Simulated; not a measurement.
**RuGe+ (sextet): trial inputs and their diagnosis**

2 inputs are run for RuGe+ (sextet) as typed; the log has to tell whether the result can be used and what must change.

Program: an electronic-structure code, Gaussian basis. Level of theory: the settings change from run to run. These are calculated values, not measurements.

12 further runs of the same task are left out: 2 that didn't finish, 10 set aside as unsound or not needed.

## 1. The system

The geometry is a PBE0/def2-TZVP stationary point (not a proven minimum) of the parent state, kept for this charge and spin. No spin-orbit coupling is included. Elements past krypton take def2 core potentials. The filled d shell of Ge may be among the frozen orbitals whatever the setting's name suggests; the logs give the count.

2 atoms, charge 1, spin multiplicity 6.

Atoms are counted from 1 here; the program's logs count them from 0.

Bond lengths: Ru1–Ge2 2.274 Å.

## 2. Input 1

Input file in.yaml:

```yaml
crystal:
  periodic: [false, false, false]
  atoms:
    - {symbol: Ru, position_ang: [0.000000, 0.000000, 0.000000]}
    - {symbol: Ge, position_ang: [0.000000, 0.000000, 2.274400]}
basis:
  gaussian: {orbitals: def2-SVP}
total_charge: 1
magnetization: {spin_polarized: false, initial_magnetization: 5}
correlation: {method: sc_nevpt2, electrons: outside_noble_gas, active_space: {window: {electrons: 7, orbitals: 7}, states: [{multiplicity: 6, weights: [1, 1]}], root: 2}}
```

Started as:

```
> dft run in.yaml --threads 1 --pin off --events-out ev --progress --plain --max-ram 2393MiB
```

What it wrote:

```text
Error: the active space averages no state 2, counted from zero
```

Wall time 0.03 s (1 thread of Arm Neoverse V2, shared host).

What is wrong: The run was refused. The root asked for lies beyond the states averaged. To mend it, average more states or name a lower root.

## 3. Input 2

Input file in.yaml:

```yaml
crystal:
  periodic: [false, false, false]
  atoms:
    - {symbol: Ru, position_ang: [0.000000, 0.000000, 0.000000]}
    - {symbol: Ge, position_ang: [0.000000, 0.000000, 2.274400]}
basis:
  gaussian: {orbitals: def2-SVP}
total_charge: 1
magnetization: {spin_polarized: false, initial_magnetization: 9}
correlation: {method: ccsd, electrons: outside_noble_gas}
```

Launched as before.

What it wrote:

```text
Functional definition: HF
  name "HF"
  cite "Fock, Z. Phys. 61, 126 (1930) doi:10.1007/BF01340294"
  parent pbe
  exchange = exact_x
  correlation = 0
648 factors; integrals over basis functions are off by at most 6.3e-4 eV
mean field evaluation 1: about -59013.0664 eV, gradient 1.3e1 eV
mean field evaluation 2: about -59013.3028 eV, gradient 1.3e1 eV
mean field evaluation 4: about -59014.6902 eV, gradient 1.7e0 eV
mean field evaluation 8: about -59014.7175 eV, gradient 1.8e-1 eV
mean field evaluation 16: about -59010.1449 eV, gradient 2.1e1 eV
mean field evaluation 32: about -59006.7144 eV, gradient 2.0e1 eV
mean field evaluation 64: about -59012.0478 eV, gradient 1.3e-3 eV
mean field evaluation 96: about -59009.7821 eV, gradient 4.1e-1 eV
mean field -59014.71825276 eV, -2168.7508941760 hartree, gradient 2.0e-6 eV, S^2 24.750000; 3 other end points of the search recorded, 0 dependent functions left out
mean field evaluation 128: about -59014.8267 eV, gradient 7.7e-2 eV
determinant -59014.71825276 eV, -2168.7508941760 hartree, with singles and doubles -59018.48217555 eV, -2168.8892157873 hartree
determinant -59012.35122513 eV, -2168.6639075153 hartree, with singles and doubles -59015.62572279 eV, -2168.7842430846 hartree
determinant -59012.04781107 eV, -2168.6527572540 hartree, with singles and doubles -59015.21293194 eV, -2168.7690733007 hartree
determinant -59011.81070916 eV, -2168.6440439198 hartree, with singles and doubles -59015.72758337 eV, -2168.7879863919 hartree
18 core orbitals not correlated: weight in the atoms' cores, before any rotation towards them, 0.999 or more for the frozen orbitals, at most 0.001 for the correlated occupied ones
reference -59014.71825276 eV, -2168.7508941760 hartree; 10, 1 occupied and 35, 44 virtual orbitals, 648 factors
second order -3.25912265 eV of doubles, -0.03839773 eV of singles
cycle   1  -3.76387898 eV  change    4.4e-5 eV  update   4.5e-4
cycle   2  -3.76392890 eV  change   -5.0e-5 eV  update   3.2e-4
cycle   3  -3.76393488 eV  change   -6.0e-6 eV  update   1.2e-4
cycle   4  -3.76392969 eV  change    5.2e-6 eV  update   4.9e-5
cycle   5  -3.76396011 eV  change   -3.0e-5 eV  update   1.4e-5
cycle   6  -3.76396368 eV  change   -3.6e-6 eV  update   3.6e-6
Total energy: -59018.48221644 eV, -2168.8892172900 hartree
```

It took 4.1 s on 1 thread of Arm Neoverse V2, shared host.

What is wrong: The run converged, which proves nothing about the input. Far too many unpaired electrons are asked for. Its energy belongs to the state of multiplicity 10, not to the sextet that was meant. Fix: set initial_magnetization to that of the wanted state.

## 4. Summary

| input | level | ended | cause | time |
| --- | --- | --- | --- | --- |
| 1 | NEVPT2(7,7)/def2-SVP | refused | the root asked for lies beyond the states averaged | 0.03 s |
| 2 | CCSD on ROHF/def2-SVP | converged | far too many unpaired electrons are asked for | 4.1 s |

1 refused, 1 converged. The input that converges on a wrong geometry or spin is the dangerous one: no error points at it, so geometry and ⟨S²⟩ have to be checked.
